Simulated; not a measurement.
**CH₆FNSSi: a spread of methods and bases**

Aim: run CH₆FNSSi under a spread of inputs, and see what each costs and gives.

Program: an electronic-structure code, Gaussian basis. Level of theory: the settings change from run to run. These are calculated values, not measurements.

## (1) The molecule

The structure was relaxed beforehand with PBE0-D4 in a triple-zeta def2 set.

SMILES `N[SiH2]C(F)S`, 11 atoms, charge 0, spin multiplicity 1.

Atoms are counted from 1 here; the program's logs count them from 0.

Bond lengths: N1–Si2 1.714 Å, N1–H6 1.006 Å, N1–H7 1.005 Å, Si2–C3 1.902 Å, Si2–H8 1.484 Å, Si2–H9 1.487 Å, C3–F4 1.397 Å, C3–S5 1.785 Å, C3–H10 1.095 Å, S5–H11 1.348 Å. Angles: Si2–N1–H6 122.0°, Si2–N1–H7 121.2°, H6–N1–H7 112.1°, N1–Si2–C3 110.8°, N1–Si2–H8 108.4°, N1–Si2–H9 111.9°, C3–Si2–H8 107.7°, C3–Si2–H9 106.7°, H8–Si2–H9 111.4°, Si2–C3–F4 109.5°, Si2–C3–S5 111.3°, Si2–C3–H10 111.3°, F4–C3–S5 112.0°, F4–C3–H10 107.1°, S5–C3–H10 105.5°, C3–S5–H11 95.9°.

Geometry (Å):

```xyz
11

N     0.2489    1.4110    0.7404
Si   -0.8499    0.1909    0.2494
C     0.0794   -1.3056   -0.4677
F     0.6250   -2.0590    0.5748
S     1.3205   -0.7956   -1.6455
H     0.6677    1.4146    1.6549
H     0.2225    2.3295    0.3331
H    -1.7114    0.7430   -0.8249
H    -1.6603   -0.3153    1.3888
H    -0.5970   -1.9652   -1.0216
H     1.7198    0.2947   -0.9613
```

## (2) rPW86-PBE/x2c-TZVPPall

Input file in.yaml:

```yaml
crystal:
  periodic: [false, false, false]
  atoms:
    - {symbol: N, position_ang: [0.248925, 1.410973, 0.740389]}
    - {symbol: Si, position_ang: [-0.849920, 0.190936, 0.249423]}
    - {symbol: C, position_ang: [0.079445, -1.305635, -0.467693]}
    - {symbol: F, position_ang: [0.625046, -2.058977, 0.574792]}
    - {symbol: S, position_ang: [1.320544, -0.795551, -1.645487]}
    - {symbol: H, position_ang: [0.667675, 1.414583, 1.654877]}
    - {symbol: H, position_ang: [0.222503, 2.329452, 0.333115]}
    - {symbol: H, position_ang: [-1.711439, 0.743002, -0.824950]}
    - {symbol: H, position_ang: [-1.660256, -0.315302, 1.388797]}
    - {symbol: H, position_ang: [-0.596961, -1.965228, -1.021607]}
    - {symbol: H, position_ang: [1.719839, 0.294746, -0.961255]}
basis:
  gaussian: {orbitals: x2c-TZVPPall}
hamiltonian: {xc: {name: rPW86-PBE}}
```

On the command line:

```bash
$ dft run in.yaml --threads 4 --pin off --events-out ev --progress --plain --max-ram 10444MiB
```

Log:

```text
Functional definition: rPW86-PBE
  name "rPW86-PBE"
  cite "Murray, Lee & Langreth, J. Chem. Theory Comput. 5, 2754 (2009) doi:10.1021/ct900365q"
  cite "Perdew, Burke & Ernzerhof, Phys. Rev. Lett. 77, 3865 (1996) doi:10.1103/PhysRevLett.77.3865"
  parent pbe
  exchange = rpw86_x
  correlation = pbe_c
1439 factors; their error is unknown
mean field evaluation 1: about -24122.9710 eV, gradient 8.4e1 eV
mean field evaluation 2: about -24074.7713 eV, gradient 1.5e2 eV
mean field evaluation 4: about -24135.9787 eV, gradient 1.4e1 eV
mean field evaluation 8: about -24136.4066 eV, gradient 1.1e-1 eV
mean field evaluation 16: about -24136.3737 eV, gradient 8.1e-4 eV
mean field -24136.37373397 eV, -886.9953745017 hartree, gradient 4.9e-5 eV, S^2 0.000000; 0 other end points of the search recorded, 0 dependent functions left out
reference -24136.37384580 eV, -886.9953786115 hartree; 29, 29 occupied and 232, 232 virtual orbitals, 1439 factors
Total energy: -24136.37384580 eV, -886.9953786115 hartree
Relativity: scalar
```

Wall time 2.5 s (4 threads of Intel Xeon 6975P-C, shared host).

## (3) PBE/6-31++G**

Set apart from the defaults: multiplicity 3.

in.yaml, as its differences from that of step 2:

```diff
@@ -15,3 +15,4 @@
 basis:
-  gaussian: {orbitals: x2c-TZVPPall}
-hamiltonian: {xc: {name: rPW86-PBE}}
+  gaussian: {orbitals: "6-31++G**"}
+magnetization: {spin_polarized: true, initial_magnetization: 2}
+hamiltonian: {xc: {name: PBE}}
```

The command is unchanged.

Log:

```text
Functional definition: PBE
  name "PBE"
  cite "Perdew, Burke & Ernzerhof, Phys. Rev. Lett. 77, 3865 (1996) doi:10.1103/PhysRevLett.77.3865"
  parent pbe
  parameter kappa = 0.804
  parameter beta = 0.06672455060314922
  exchange = pbe_x(kappa = kappa, mu = beta*pi^2/3)
  correlation = pbe_c(beta = beta)
1400 factors; their error is unknown
mean field evaluation 1: about -24015.6162 eV, gradient 6.3e1 eV
mean field evaluation 2: about -23886.0470 eV, gradient 1.4e2 eV
mean field evaluation 4: about -24017.2713 eV, gradient 4.8e1 eV
mean field evaluation 8: about -24034.7415 eV, gradient 5.2e0 eV
mean field evaluation 16: about -24034.8587 eV, gradient 1.6e-1 eV
mean field evaluation 32: about -24033.4084 eV, gradient 4.5e0 eV
mean field evaluation 64: about -24033.7174 eV, gradient 5.1e0 eV
mean field -24034.85885071 eV, -883.2647713512 hartree, gradient 8.7e-6 eV, S^2 2.002635; 8 other end points of the search recorded, 0 dependent functions left out
reference -24034.85891915 eV, -883.2647738662 hartree; 30, 28 occupied and 109, 111 virtual orbitals, 1400 factors
Total energy: -24034.85891915 eV, -883.2647738662 hartree
```

It took 7 s on 4 threads of Intel Xeon 6975P-C, shared host.

⟨S²⟩ 2.003.

## (4) wB97/def2-TZVPD

Set apart from the defaults: multiplicity 3, atoms shaken by 0.15 Å, finite nuclei.

Input file in.yaml:

```yaml
crystal:
  periodic: [false, false, false]
  atoms:
    - {symbol: N, position_ang: [0.309690, 1.335779, 0.585068]}
    - {symbol: Si, position_ang: [-0.997867, 0.378000, 0.459475]}
    - {symbol: C, position_ang: [0.097688, -1.290980, -0.669975]}
    - {symbol: F, position_ang: [0.475127, -2.008288, 0.548733]}
    - {symbol: S, position_ang: [1.073412, -0.414619, -1.664284]}
    - {symbol: H, position_ang: [0.590833, 1.376970, 1.736082]}
    - {symbol: H, position_ang: [0.112738, 2.253150, 0.284828]}
    - {symbol: H, position_ang: [-1.787812, 0.701655, -0.868087]}
    - {symbol: H, position_ang: [-1.739440, -0.324906, 1.437146]}
    - {symbol: H, position_ang: [-0.571578, -2.136802, -1.162432]}
    - {symbol: H, position_ang: [1.653892, 0.350885, -0.830123]}
basis:
  gaussian: {orbitals: def2-TZVPD, nuclear_model: gaussian}
magnetization: {spin_polarized: true, initial_magnetization: 2}
hamiltonian: {xc: {name: wB97}}
```

Launched as before.

Log:

```text
Functional definition: wB97
  name "wB97"
  cite "Chai & Head-Gordon, J. Chem. Phys. 128, 084106 (2008) doi:10.1063/1.2834918"
  cite "Becke, J. Chem. Phys. 107, 8554 (1997) doi:10.1063/1.475007"
  parameter omega = 0.4/bohr
  parameter cx1 = 1.13116
  parameter cx2 = -2.74915
  parameter cx3 = 12.0900
  parameter cx4 = -5.71642
  parameter css1 = -2.55352
  parameter css2 = 11.8926
  parameter css3 = -26.9452
  parameter css4 = 17.0927
  parameter cos1 = 3.99051
  parameter cos2 = -17.0066
  parameter cos3 = 1.07292
  parameter cos4 = 8.88211
  # The coefficients of nought are those of the uniform gas.
  exchange = spin_sum(e_x_unif_sr(omega)*poly(b97_u_x, 1, cx1, cx2, cx3, cx4)) + exact_x_lr(omega)
  correlation = spin_sum(e_c_pw_same_spin*poly(b97_u_same, 1, css1, css2, css3, css4))
      + integral(e_c_pw_opposite_spin*poly(b97_u_opposite, 1, cos1, cos2, cos3, cos4))
1424 factors; their error is unknown
642 factors; integrals over basis functions are off by at most 4.1e-5 eV
mean field evaluation 1: about -24043.2030 eV, gradient 3.9e1 eV
mean field evaluation 2: about -24042.2132 eV, gradient 4.4e1 eV
mean field evaluation 4: about -24049.2474 eV, gradient 2.7e0 eV
mean field evaluation 8: about -24049.3690 eV, gradient 6.2e-1 eV
mean field evaluation 16: about -24049.7709 eV, gradient 1.3e-2 eV
mean field -24049.77089737 eV, -883.8127789583 hartree, gradient 1.8e-5 eV, S^2 2.011047; 2 other end points of the search recorded, 0 dependent functions left out
reference -24049.77089306 eV, -883.8127787999 hartree; 30, 28 occupied and 227, 229 virtual orbitals, 1424 factors
Total energy: -24049.77089306 eV, -883.8127787999 hartree
```

Wall time 21 s (4 threads of Intel Xeon 6975P-C, shared host); peak memory 1.5 GiB.

⟨S²⟩ 2.011.

## (5) revPBE/def2-mTZVPP

Options: D3(BJ) dispersion.

Input file in.yaml:

```yaml
crystal:
  periodic: [false, false, false]
  atoms:
    - {symbol: N, position_ang: [0.248925, 1.410973, 0.740389]}
    - {symbol: Si, position_ang: [-0.849920, 0.190936, 0.249423]}
    - {symbol: C, position_ang: [0.079445, -1.305635, -0.467693]}
    - {symbol: F, position_ang: [0.625046, -2.058977, 0.574792]}
    - {symbol: S, position_ang: [1.320544, -0.795551, -1.645487]}
    - {symbol: H, position_ang: [0.667675, 1.414583, 1.654877]}
    - {symbol: H, position_ang: [0.222503, 2.329452, 0.333115]}
    - {symbol: H, position_ang: [-1.711439, 0.743002, -0.824950]}
    - {symbol: H, position_ang: [-1.660256, -0.315302, 1.388797]}
    - {symbol: H, position_ang: [-0.596961, -1.965228, -1.021607]}
    - {symbol: H, position_ang: [1.719839, 0.294746, -0.961255]}
basis:
  gaussian: {orbitals: def2-mTZVPP}
hamiltonian: {xc: {name: revPBE}, dispersion: d3bj}
output: {forces: true}
```

Launched as before.

Log:

```text
Functional definition: revPBE
  name "revPBE"
  cite "Zhang & Yang, Phys. Rev. Lett. 80, 890 (1998) doi:10.1103/PhysRevLett.80.890"
  cite "Perdew, Burke & Ernzerhof, Phys. Rev. Lett. 77, 3865 (1996) doi:10.1103/PhysRevLett.77.3865"
  parameter kappa = 1.245
  parameter beta = 0.06672455060314922
  exchange = pbe_x(kappa = kappa, mu = beta*pi^2/3)
  correlation = pbe_c(beta = beta)
1330 factors; their error is unknown
mean field evaluation 1: about -24041.5351 eV, gradient 7.4e1 eV
mean field evaluation 2: about -24007.8735 eV, gradient 1.3e2 eV
mean field evaluation 4: about -24051.8899 eV, gradient 1.1e1 eV
mean field evaluation 8: about -24052.1726 eV, gradient 2.8e-1 eV
mean field evaluation 16: about -24052.1419 eV, gradient 3.4e-4 eV
mean field -24052.14185284 eV, -883.8999099647 hartree, gradient 3.6e-5 eV, S^2 0.000000; 0 other end points of the search recorded, 0 dependent functions left out
the calculation of the forces begins
reference -24052.14189876 eV, -883.8999116519 hartree; 29, 29 occupied and 122, 122 virtual orbitals, 1330 factors
Total energy: -24052.79606875 eV, -883.9239519560 hartree
Atom 0 at     0.248925     1.410973     0.740389 Å, force     0.286065     0.078602    -0.042502 eV/Å
Atom 1 at    -0.849920     0.190936     0.249423 Å, force    -0.476588    -0.184608    -0.064104 eV/Å
Atom 2 at     0.079445    -1.305635    -0.467693 Å, force    -0.496374     0.212938    -0.216953 eV/Å
Atom 3 at     0.625046    -2.058977     0.574792 Å, force     0.383535    -0.596678     0.806390 eV/Å
Atom 4 at     1.320544    -0.795551    -1.645487 Å, force     0.420825    -0.091432    -0.771859 eV/Å
Atom 5 at     0.667675     1.414583     1.654877 Å, force     0.167764     0.025970     0.374193 eV/Å
Atom 6 at     0.222503     2.329452     0.333115 Å, force     0.003266     0.383016    -0.148669 eV/Å
Atom 7 at    -1.711439     0.743002    -0.824950 Å, force    -0.101531     0.073713    -0.114098 eV/Å
Atom 8 at    -1.660256    -0.315302     1.388797 Å, force    -0.101553    -0.053522     0.135524 eV/Å
Atom 9 at    -0.596961    -1.965228    -1.021607 Å, force    -0.189855    -0.179239    -0.171464 eV/Å
Atom 10 at     1.719839     0.294746    -0.961255 Å, force     0.104445     0.331239     0.213541 eV/Å
Dipole moment:    -0.156069     0.502538     0.130214 e Å
```

Wall time 0.85 s (4 threads of Intel Xeon 6975P-C, shared host).

Largest force 1.074 eV/Å, dipole 2.60 D.

## (6) r2SCAN/6-31G

This run has multiplicity 3, high accuracy.

in.yaml, as its differences from that of step 5:

```diff
@@ -15,4 +15,6 @@
 basis:
-  gaussian: {orbitals: def2-mTZVPP}
-hamiltonian: {xc: {name: revPBE}, dispersion: d3bj}
+  gaussian: {orbitals: 6-31G}
+magnetization: {spin_polarized: true, initial_magnetization: 2}
+hamiltonian: {xc: {name: r2SCAN}}
+accuracy: high
 output: {forces: true}
```

The command is unchanged.

Log:

```text
Functional definition: r2SCAN
  name "r2SCAN"
  cite "Furness, Kaplan, Ning, Perdew & Sun, J. Phys. Chem. Lett. 11, 8208 (2020) doi:10.1021/acs.jpclett.0c02405"
  cite "Furness, Kaplan, Ning, Perdew & Sun, J. Phys. Chem. Lett. 11, 9248 (2020) doi:10.1021/acs.jpclett.0c03077"
  parent r2scan
  parameter k0 = 0.174
  parameter k1 = 0.065
  parameter a1 = 4.9479
  exchange = r2scan_x(k0 = k0, k1 = k1, a1 = a1)
  correlation = r2scan_c
1683 factors; integrals over basis functions are off by at most 4.9e-9 eV
mean field evaluation 1: about -24029.8384 eV, gradient 4.6e1 eV
mean field evaluation 2: about -23967.3219 eV, gradient 9.5e1 eV
mean field evaluation 4: about -24030.8288 eV, gradient 3.3e1 eV
mean field evaluation 8: about -24040.4428 eV, gradient 3.3e0 eV
mean field evaluation 16: about -24040.5081 eV, gradient 3.9e-2 eV
mean field evaluation 32: about -24040.5081 eV, gradient 5.6e-8 eV
mean field evaluation 64: about -24039.1530 eV, gradient 1.7e0 eV
mean field -24040.50811540 eV, -883.4723779994 hartree, gradient 5.6e-8 eV, S^2 2.005797; 8 other end points of the search recorded, 0 dependent functions left out
the calculation of the forces begins
reference -24040.50811762 eV, -883.4723780807 hartree; 30, 28 occupied and 35, 37 virtual orbitals, 1683 factors
Total energy: -24040.50811762 eV, -883.4723780807 hartree
Atom 0 at     0.248925     1.410973     0.740389 Å, force     0.831669     1.359439     1.019313 eV/Å
Atom 1 at    -0.849920     0.190936     0.249423 Å, force    -2.763748    -2.082355    -0.280107 eV/Å
Atom 2 at     0.079445    -1.305635    -0.467693 Å, force    -1.120339    -0.862580    -0.865467 eV/Å
Atom 3 at     0.625046    -2.058977     0.574792 Å, force     0.581668    -0.846328     1.519634 eV/Å
Atom 4 at     1.320544    -0.795551    -1.645487 Å, force     0.752887    -0.690683    -2.209291 eV/Å
Atom 5 at     0.667675     1.414583     1.654877 Å, force     0.861676    -0.343932     1.414815 eV/Å
Atom 6 at     0.222503     2.329452     0.333115 Å, force     0.232622     2.156600    -1.287315 eV/Å
Atom 7 at    -1.711439     0.743002    -0.824950 Å, force     0.117428     0.485974    -0.247726 eV/Å
Atom 8 at    -1.660256    -0.315302     1.388797 Å, force    -0.095815    -0.243608     0.213622 eV/Å
Atom 9 at    -0.596961    -1.965228    -1.021607 Å, force    -0.036273    -0.082916     0.078818 eV/Å
Atom 10 at     1.719839     0.294746    -0.961255 Å, force     0.638227     1.150390     0.643703 eV/Å
Dipole moment:     0.023227     0.390434     0.034259 e Å
```

It took 7 s on 4 threads of Intel Xeon 6975P-C, shared host.

Largest force 3.472 eV/Å, dipole 1.89 D, ⟨S²⟩ 2.006.

## (7) wPBEh/cc-pVTZ-DK

Options: coordinates scaled by 0.96, relativity set to none.

Input file in.yaml:

```yaml
crystal:
  periodic: [false, false, false]
  atoms:
    - {symbol: N, position_ang: [0.238968, 1.354534, 0.710773]}
    - {symbol: Si, position_ang: [-0.815924, 0.183298, 0.239446]}
    - {symbol: C, position_ang: [0.076267, -1.253409, -0.448986]}
    - {symbol: F, position_ang: [0.600044, -1.976618, 0.551800]}
    - {symbol: S, position_ang: [1.267723, -0.763729, -1.579668]}
    - {symbol: H, position_ang: [0.640968, 1.358000, 1.588682]}
    - {symbol: H, position_ang: [0.213603, 2.236274, 0.319791]}
    - {symbol: H, position_ang: [-1.642981, 0.713282, -0.791952]}
    - {symbol: H, position_ang: [-1.593846, -0.302689, 1.333245]}
    - {symbol: H, position_ang: [-0.573083, -1.886619, -0.980743]}
    - {symbol: H, position_ang: [1.651045, 0.282956, -0.922805]}
basis:
  gaussian: {orbitals: cc-pVTZ-DK}
hamiltonian: {xc: {name: wPBEh}, pseudopotentials: {relativity: none}}
```

Launched as before.

Log:

```text
Functional definition: wPBEh
  name "wPBEh"
  cite "Heyd, Scuseria & Ernzerhof, J. Chem. Phys. 118, 8207 (2003) doi:10.1063/1.1564060"
  cite "Krukau, Vydrov, Izmaylov & Scuseria, J. Chem. Phys. 125, 224106 (2006) doi:10.1063/1.2404663"
  cite "Heyd & Scuseria, J. Chem. Phys. 120, 7274 (2004) doi:10.1063/1.1668634"
  cite "Ernzerhof & Perdew, J. Chem. Phys. 109, 3313 (1998) doi:10.1063/1.476928"
  cite "Perdew, Burke & Ernzerhof, Phys. Rev. Lett. 77, 3865 (1996) doi:10.1103/PhysRevLett.77.3865"
  parent pbe
  parameter a = 0.25
  parameter omega = 0.11/bohr
  exchange = wpbe_x - a*pbe_x_sr(omega) + a*exact_x_sr(omega)
  correlation = pbe_c
1429 factors; their error is unknown
114 factors; integrals over basis functions are off by at most 3.0e-7 eV
mean field evaluation 1: about -24026.6447 eV, gradient 6.7e1 eV
mean field evaluation 2: about -24016.2159 eV, gradient 9.1e1 eV
mean field evaluation 4: about -24034.7376 eV, gradient 3.8e0 eV
mean field evaluation 8: about -24034.8072 eV, gradient 2.8e-1 eV
mean field evaluation 16: about -24034.8073 eV, gradient 7.5e-5 eV
mean field -24034.80728817 eV, -883.2628764628 hartree, gradient 7.5e-5 eV, S^2 0.000000; 0 other end points of the search recorded, 0 dependent functions left out
reference -24034.80732792 eV, -883.2628779235 hartree; 29, 29 occupied and 213, 213 virtual orbitals, 1429 factors
WARN: the results are in doubt because the basis set is contracted for relativity, which is off
Total energy: -24034.80732792 eV, -883.2628779235 hartree
In doubt: the basis set is contracted for relativity, which is off
```

It took 1.8 s on 4 threads of Intel Xeon 6975P-C, shared host.

## (8) HSE06/cc-pVDZ

This run has finite nuclei, the search for lower states set to light.

Input file in.yaml:

```yaml
crystal:
  periodic: [false, false, false]
  atoms:
    - {symbol: N, position_ang: [0.248925, 1.410973, 0.740389]}
    - {symbol: Si, position_ang: [-0.849920, 0.190936, 0.249423]}
    - {symbol: C, position_ang: [0.079445, -1.305635, -0.467693]}
    - {symbol: F, position_ang: [0.625046, -2.058977, 0.574792]}
    - {symbol: S, position_ang: [1.320544, -0.795551, -1.645487]}
    - {symbol: H, position_ang: [0.667675, 1.414583, 1.654877]}
    - {symbol: H, position_ang: [0.222503, 2.329452, 0.333115]}
    - {symbol: H, position_ang: [-1.711439, 0.743002, -0.824950]}
    - {symbol: H, position_ang: [-1.660256, -0.315302, 1.388797]}
    - {symbol: H, position_ang: [-0.596961, -1.965228, -1.021607]}
    - {symbol: H, position_ang: [1.719839, 0.294746, -0.961255]}
basis:
  gaussian: {orbitals: cc-pVDZ, nuclear_model: gaussian}
hamiltonian: {xc: {name: HSE06}}
scf: {lower_state_search: light}
output: {forces: true}
```

The command is unchanged.

Log:

```text
Functional definition: HSE06
  name "HSE06"
  cite "Heyd, Scuseria & Ernzerhof, J. Chem. Phys. 118, 8207 (2003) doi:10.1063/1.1564060"
  cite "Krukau, Vydrov, Izmaylov & Scuseria, J. Chem. Phys. 125, 224106 (2006) doi:10.1063/1.2404663"
  cite "Heyd & Scuseria, J. Chem. Phys. 120, 7274 (2004) doi:10.1063/1.1668634"
  cite "Ernzerhof & Perdew, J. Chem. Phys. 109, 3313 (1998) doi:10.1063/1.476928"
  cite "Perdew, Burke & Ernzerhof, Phys. Rev. Lett. 77, 3865 (1996) doi:10.1103/PhysRevLett.77.3865"
  parent pbe
  parameter a = 0.25
  parameter omega = 0.11/bohr
  # The whole range is PBE's own exchange, as in plane waves. The composition of these papers is wPBEh.
  exchange = pbe_x - a*pbe_x_sr(omega) + a*exact_x_sr(omega)
  correlation = pbe_c
1031 factors; integrals over basis functions are off by at most 1.4e-3 eV
99 factors; integrals over basis functions are off by at most 2.9e-7 eV
mean field evaluation 1: about -24035.7947 eV, gradient 5.4e1 eV
mean field evaluation 2: about -24028.1107 eV, gradient 7.7e1 eV
mean field evaluation 4: about -24041.4655 eV, gradient 3.1e0 eV
mean field evaluation 8: about -24041.7377 eV, gradient 4.5e-1 eV
mean field evaluation 16: about -24041.7383 eV, gradient 1.2e-4 eV
mean field -24041.73825531 eV, -883.5175848070 hartree, gradient 2.4e-5 eV, S^2 0.000000; 0 other end points of the search recorded, 0 dependent functions left out
the calculation of the forces begins
reference -24041.73829088 eV, -883.5175861142 hartree; 29, 29 occupied and 79, 79 virtual orbitals, 1031 factors
Total energy: -24041.73829088 eV, -883.5175861142 hartree
Atom 0 at     0.248925     1.410973     0.740389 Å, force     0.404449     0.165309    -0.041750 eV/Å
Atom 1 at    -0.849920     0.190936     0.249423 Å, force    -0.338505    -0.389343    -0.089216 eV/Å
Atom 2 at     0.079445    -1.305635    -0.467693 Å, force     0.032031    -0.106071     0.196899 eV/Å
Atom 3 at     0.625046    -2.058977     0.574792 Å, force     0.019937     0.007202     0.118594 eV/Å
Atom 4 at     1.320544    -0.795551    -1.645487 Å, force     0.174174    -0.175085    -0.466244 eV/Å
Atom 5 at     0.667675     1.414583     1.654877 Å, force     0.121244     0.021780     0.314027 eV/Å
Atom 6 at     0.222503     2.329452     0.333115 Å, force    -0.026082     0.320907    -0.107850 eV/Å
Atom 7 at    -1.711439     0.743002    -0.824950 Å, force    -0.136808     0.111732    -0.159338 eV/Å
Atom 8 at    -1.660256    -0.315302     1.388797 Å, force    -0.143567    -0.075322     0.194349 eV/Å
Atom 9 at    -0.596961    -1.965228    -1.021607 Å, force    -0.187819    -0.160033    -0.172429 eV/Å
Atom 10 at     1.719839     0.294746    -0.961255 Å, force     0.080946     0.278921     0.212958 eV/Å
Dipole moment:    -0.159312     0.543301     0.157166 e Å
```

Run time: 1.1 s. Hardware: 4 threads of Intel Xeon 6975P-C, shared host.

Largest force 0.528 eV/Å, dipole 2.82 D.

[end of part 1 of 2]
